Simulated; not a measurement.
**SiBr2H2 (SiH₂Br₂): a spread of methods and bases**

Aim: run SiBr2H2 (SiH₂Br₂) under a spread of inputs, and see what each costs and gives.

Method: the settings change from run to run; program: unnamed code, Gaussian basis.

### 1 The molecule

An earlier PBE-D4 in a triple-zeta def2 set relaxation fixed the geometry.

5 atoms, charge 0, spin multiplicity 1.

Atoms are counted from 1 here; the program's logs count them from 0.

Bond lengths: Si1–Br2 2.224 Å, Si1–Br3 2.224 Å, Si1–H4 1.487 Å, Si1–H5 1.487 Å. Angles: Br2–Si1–Br3 111.0°, Br2–Si1–H4 108.3°, Br2–Si1–H5 108.3°, Br3–Si1–H4 108.3°, Br3–Si1–H5 108.3°, H4–Si1–H5 112.6°.

### 2 rPW86-PBE/pcseg-2

Options: coordinates scaled by 1.25, rVV10 dispersion.

in.yaml reads:

```yaml
crystal:
  periodic: [false, false, false]
  atoms:
    - {symbol: Si, position_ang: [-0.178212, 0.000685, -0.124757]}
    - {symbol: Br, position_ang: [-0.202312, -0.027648, 2.655594]}
    - {symbol: Br, position_ang: [2.426515, 0.019087, -1.097752]}
    - {symbol: H, position_ang: [-1.028048, 1.549534, -0.700834]}
    - {symbol: H, position_ang: [-1.017943, -1.541659, -0.732251]}
basis:
  gaussian: {orbitals: pcseg-2}
hamiltonian: {xc: {name: rPW86-PBE}, dispersion: rvv10}
scf: {omitted_lower_state_checks: [starts]}
output: {forces: true}
```

Command:

```console
$ dft run in.yaml --threads 4 --pin off --events-out ev --progress --plain --max-ram 3916MiB
```

Standard output (excerpt; [...] marks lines left out):

```text
Functional definition: rPW86-PBE+rVV10
  name "rPW86-PBE+rVV10"
  cite "Murray, Lee & Langreth, J. Chem. Theory Comput. 5, 2754 (2009) doi:10.1021/ct900365q"
  cite "Perdew, Burke & Ernzerhof, Phys. Rev. Lett. 77, 3865 (1996) doi:10.1103/PhysRevLett.77.3865"
  cite "Vydrov & Van Voorhis, J. Chem. Phys. 133, 244103 (2010) doi:10.1063/1.3521275"
  cite "Sabatini, Gorni & de Gironcoli, Phys. Rev. B 87, 041108(R) (2013) doi:10.1103/PhysRevB.87.041108"
  parent "pbe"
[...]
1100 factors; their error is unknown
[...]
mean field -148049.42720893 eV, -5440.7160984220 hartree, gradient 7.4e-6 eV, S^2 0.000000; 0 other end points of the search recorded, 0 dependent functions left out
[...]
reference -148049.42732421 eV, -5440.7161026586 hartree; 43, 43 occupied and 105, 105 virtual orbitals, 1100 factors
Total energy: -148049.42732421 eV, -5440.7161026586 hartree
Atom 0 at    -0.178212     0.000685    -0.124757 Å, force    -0.347908     0.001346    -0.244358 eV/Å
Atom 1 at    -0.202312    -0.027648     2.655594 Å, force     0.048476     0.026363    -2.578586 eV/Å
Atom 2 at     2.426515     0.019087    -1.097752 Å, force    -2.406725    -0.017288     0.926995 eV/Å
Atom 3 at    -1.028048     1.549534    -0.700834 Å, force     1.360781    -2.361724     0.924026 eV/Å
Atom 4 at    -1.017943    -1.541659    -0.732251 Å, force     1.345376     2.351302     0.971923 eV/Å
Dipole moment:    -0.452590     0.001741    -0.316917 e Å
Checks for a lower state left out: starts
```

It took 1.2 s on 4 threads of AMD EPYC 9B45, shared host.

Largest force 2.878 eV/Å, dipole 2.65 D.

### 3 PBE0/pcseg-2

Set apart from the defaults: unrestricted orbitals, atoms shaken by 0.15 Å.

in.yaml reads:

```yaml
crystal:
  periodic: [false, false, false]
  atoms:
    - {symbol: Si, position_ang: [-0.111817, 0.033252, -0.183393]}
    - {symbol: Br, position_ang: [-0.234137, -0.053274, 2.100753]}
    - {symbol: Br, position_ang: [1.924096, -0.134992, -0.957224]}
    - {symbol: H, position_ang: [-0.912438, 1.367594, -0.565029]}
    - {symbol: H, position_ang: [-0.899526, -1.462233, -0.614915]}
basis:
  gaussian: {orbitals: pcseg-2}
magnetization: {spin_polarized: true, initial_magnetization: 0}
hamiltonian: {xc: {name: PBE0}}
scf: {omitted_lower_state_checks: [starts]}
output: {forces: true}
```

Same command.

Standard output (excerpt; [...] marks lines left out):

```text
Functional definition: PBE0
  name "PBE0"
  cite "Adamo & Barone, J. Chem. Phys. 110, 6158 (1999) doi:10.1063/1.478522"
  cite "Perdew, Burke & Ernzerhof, Phys. Rev. Lett. 77, 3865 (1996) doi:10.1103/PhysRevLett.77.3865"
  parent pbe
[...]
933 factors; integrals over basis functions are off by at most 1.0e-3 eV
[...]
mean field -147987.79136962 eV, -5438.4510231059 hartree, gradient 4.1e-5 eV, S^2 0.000000; 0 other end points of the search recorded, 0 dependent functions left out
[...]
reference -147987.79139984 eV, -5438.4510242164 hartree; 43, 43 occupied and 105, 105 virtual orbitals, 933 factors
Total energy: -147987.79139984 eV, -5438.4510242164 hartree
Atom 0 at    -0.111817     0.033252    -0.183393 Å, force    -2.582393    -1.453820     0.297096 eV/Å
Atom 1 at    -0.234137    -0.053274     2.100753 Å, force     0.229182     0.149789    -0.922444 eV/Å
Atom 2 at     1.924096    -0.134992    -0.957224 Å, force     0.130617     0.235602    -0.035966 eV/Å
Atom 3 at    -0.912438     1.367594    -0.565029 Å, force     1.061869    -1.511388     0.186052 eV/Å
Atom 4 at    -0.899526    -1.462233    -0.614915 Å, force     1.160725     2.579818     0.475262 eV/Å
Dipole moment:    -0.062032     0.080867    -0.260119 e Å
Checks for a lower state left out: starts
```

Wall time 1.4 s (4 threads of AMD EPYC 9B45, shared host).

Largest force 2.978 eV/Å, dipole 1.34 D, ⟨S²⟩ 0.000.

### 4 PBE-QIDH/6-31G*

Options: the search for lower states set to full.

in.yaml reads:

```yaml
crystal:
  periodic: [false, false, false]
  atoms:
    - {symbol: Si, position_ang: [-0.142569, 0.000548, -0.099806]}
    - {symbol: Br, position_ang: [-0.161850, -0.022118, 2.124475]}
    - {symbol: Br, position_ang: [1.941212, 0.015269, -0.878201]}
    - {symbol: H, position_ang: [-0.822438, 1.239628, -0.560667]}
    - {symbol: H, position_ang: [-0.814354, -1.233327, -0.585801]}
basis:
  gaussian: {orbitals: "6-31G*"}
hamiltonian: {xc: {name: PBE-QIDH}}
scf: {lower_state_search: full}
```

The command is unchanged.

Standard output (excerpt; [...] marks lines left out):

```text
Functional definition: PBE-QIDH
  name "PBE-QIDH"
  cite "Brémond, Sancho-García, Pérez-Jiménez & Adamo, J. Chem. Phys. 141, 031101 (2014) doi:10.1063/1.4890314"
  cite "Perdew, Burke & Ernzerhof, Phys. Rev. Lett. 77, 3865 (1996) doi:10.1103/PhysRevLett.77.3865"
[...]
891 factors; integrals over basis functions are off by at most 1.2e-3 eV
[...]
mean field -147942.65377313 eV, -5436.7922470301 hartree, gradient 2.3e-6 eV, S^2 0.000000; 0 other end points of the search recorded, 0 dependent functions left out
23 core orbitals not correlated: weight in the atoms' cores, before any rotation towards them, 1.000 or more for the frozen orbitals, at most 0.000 for the correlated occupied ones
reference -147942.65378262 eV, -5436.7922473790 hartree; 20, 20 occupied and 50, 50 virtual orbitals, 891 factors
second order -18.08078933 eV of doubles, -0.00000000 eV of singles
Total energy: -147948.68071240 eV, -5437.0137329631 hartree
```

It took 0.6 s on 4 threads of AMD EPYC 9B45, shared host.

### 5 B97M-V/6-31G*

This run has atoms shaken by 0.08 Å, the search for lower states set to off.

in.yaml reads:

```yaml
crystal:
  periodic: [false, false, false]
  atoms:
    - {symbol: Si, position_ang: [-0.233754, 0.057098, -0.035593]}
    - {symbol: Br, position_ang: [-0.071654, -0.048481, 2.058386]}
    - {symbol: Br, position_ang: [2.034839, -0.015627, -0.870604]}
    - {symbol: H, position_ang: [-0.740303, 1.303612, -0.615916]}
    - {symbol: H, position_ang: [-0.883471, -1.222818, -0.559646]}
basis:
  gaussian: {orbitals: "6-31G*"}
hamiltonian: {xc: {name: B97M-V}}
scf: {lower_state_search: off}
output: {forces: true}
```

Launched as before.

Standard output (excerpt; [...] marks lines left out):

```text
Functional definition: B97M-V
  name "B97M-V"
  cite "Mardirossian & Head-Gordon, J. Chem. Phys. 142, 074111 (2015) doi:10.1063/1.4907719"
  cite "Becke, J. Chem. Phys. 107, 8554 (1997) doi:10.1063/1.475007"
  cite "Vydrov & Van Voorhis, J. Chem. Phys. 133, 244103 (2010) doi:10.1063/1.3521275"
  # Of w^i u^j: cxij and so on, Table III.
[...]
  gx(w, u) = cx00 + cx01*u + cx02*u^2 + (cx10 + cx11*u)*w
  gss(w, u) = css00 + css02*u^2 + css10*w + (css32*w^3 + css42*w^4)*u^2
  gos(w, u) = cos00 + cos01*u + cos03*u^3 + cos10*w + cos32*w^3*u^2
[...]
      + integral(e_c_pw_mod_opposite_spin*gos(b97_w_opposite, b97_u_opposite)) + vv10(b, c)
[...]
1002 factors; their error is unknown
[...]
mean field -147960.19683779 eV, -5437.4369427651 hartree, gradient 6.0e-6 eV, S^2 0.000000; 0 other end points of the search recorded, 0 dependent functions left out
[...]
reference -147960.19688418 eV, -5437.4369444702 hartree; 43, 43 occupied and 50, 50 virtual orbitals, 1002 factors
Total energy: -147960.19688418 eV, -5437.4369444702 hartree
Atom 0 at    -0.233754     0.057098    -0.035593 Å, force     1.955702    -1.116193    -2.724225 eV/Å
Atom 1 at    -0.071654    -0.048481     2.058386 Å, force    -0.117368     0.097250     1.899054 eV/Å
Atom 2 at     2.034839    -0.015627    -0.870604 Å, force    -1.688059     0.047366     0.504501 eV/Å
Atom 3 at    -0.740303     1.303612    -0.615916 Å, force    -0.319064     0.205584     0.115176 eV/Å
Atom 4 at    -0.883471    -1.222818    -0.559646 Å, force     0.168790     0.765993     0.205496 eV/Å
Dipole moment:    -0.508550     0.050181     0.120444 e Å
Checks for a lower state left out: stability, starts, cluster_reference, orbital_swaps, neighbouring_geometries, increment
```

It took 0.85 s on 4 threads of AMD EPYC 9B45, shared host.

Largest force 3.534 eV/Å, dipole 2.52 D.

### 6 The runs in one table

```tsv
level	charge	multiplicity	geometry	functions	energy (eV)	time
rPW86-PBE/pcseg-2	0	1	scaled	148	-148049.427	1.2 s
PBE0/pcseg-2	0	1	shaken	148	-147987.791	1.4 s
PBE-QIDH/6-31G*	0	1	relaxed	93	-147948.681	0.6 s
B97M-V/6-31G*	0	1	shaken	93	-147960.197	0.85 s
```

### 7 Summary of results

| quantity | value |
| --- | --- |
| runs | 4 |
| quickest | PBE-QIDH/6-31G*, 0.6 s |
| slowest | PBE0/pcseg-2, 1.4 s |

In words: The runs differ in state or geometry as well as level, so their energies can't be set against each other. Run time spans a factor of 2, from PBE-QIDH/6-31G* to PBE0/pcseg-2. The jobs differ in tasks and options as well as level.
